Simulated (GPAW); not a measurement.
Cr3SnN:

```xyz
5
Lattice="3.9369 0.0000 0.0000 0.0000 3.9369 0.0000 0.0000 0.0000 3.9369" Properties=species:S:1:pos:R:3 pbc="T T T"
Sn    0.0000    0.0000    0.0000
Cr    1.9684    1.9684    0.0000
Cr    0.0000    1.9684    1.9684
Cr    1.9684    0.0000    1.9684
N     1.9684    1.9684    1.9684
```

The cell comes from a database or a generator and needn't be the stable form of this composition.

Base run:

```yaml
Program: GPAW 26.7.0
Functional: PBEsol
Potentials_or_basis: PAW data sets generated in the run's folder for this functional
Cutoff: 800 eV
Basis: pw
k_mesh: 7 × 7 × 7
Occupations: fermi-dirac, width 0.05 eV
Spin: collinear spin, ferromagnetic start
Starting_moments: "[0.0, 3.0, 3.0, 3.0, 0.0] μB"
```

Its results: pressure -7.1 GPa; net moment 2.52 μB per cell; site moments Sn -0.04; Cr +0.81; N -0.04 μB.

Question: The run is repeated on the same cell with these changes: k mesh from 7 × 7 × 7 to 6 × 6 × 6. What comes out?

Answer: Pressure -7.6 GPa; net moment 2.15 μB per cell; site moments Sn -0.04; Cr +0.70; N -0.03 μB.

Caveats: only a ferromagnetic start was run, and an antiferromagnetic order may lie lower in energy.

Wall time of the runs with 5 atoms in the input: PBEsol single point, 2.2 min; PBEsol band structure, 6 min. They ran on one thread of Arm Neoverse V2. Each time covers all that its run computed. The hosts were shared, so the times are rough.
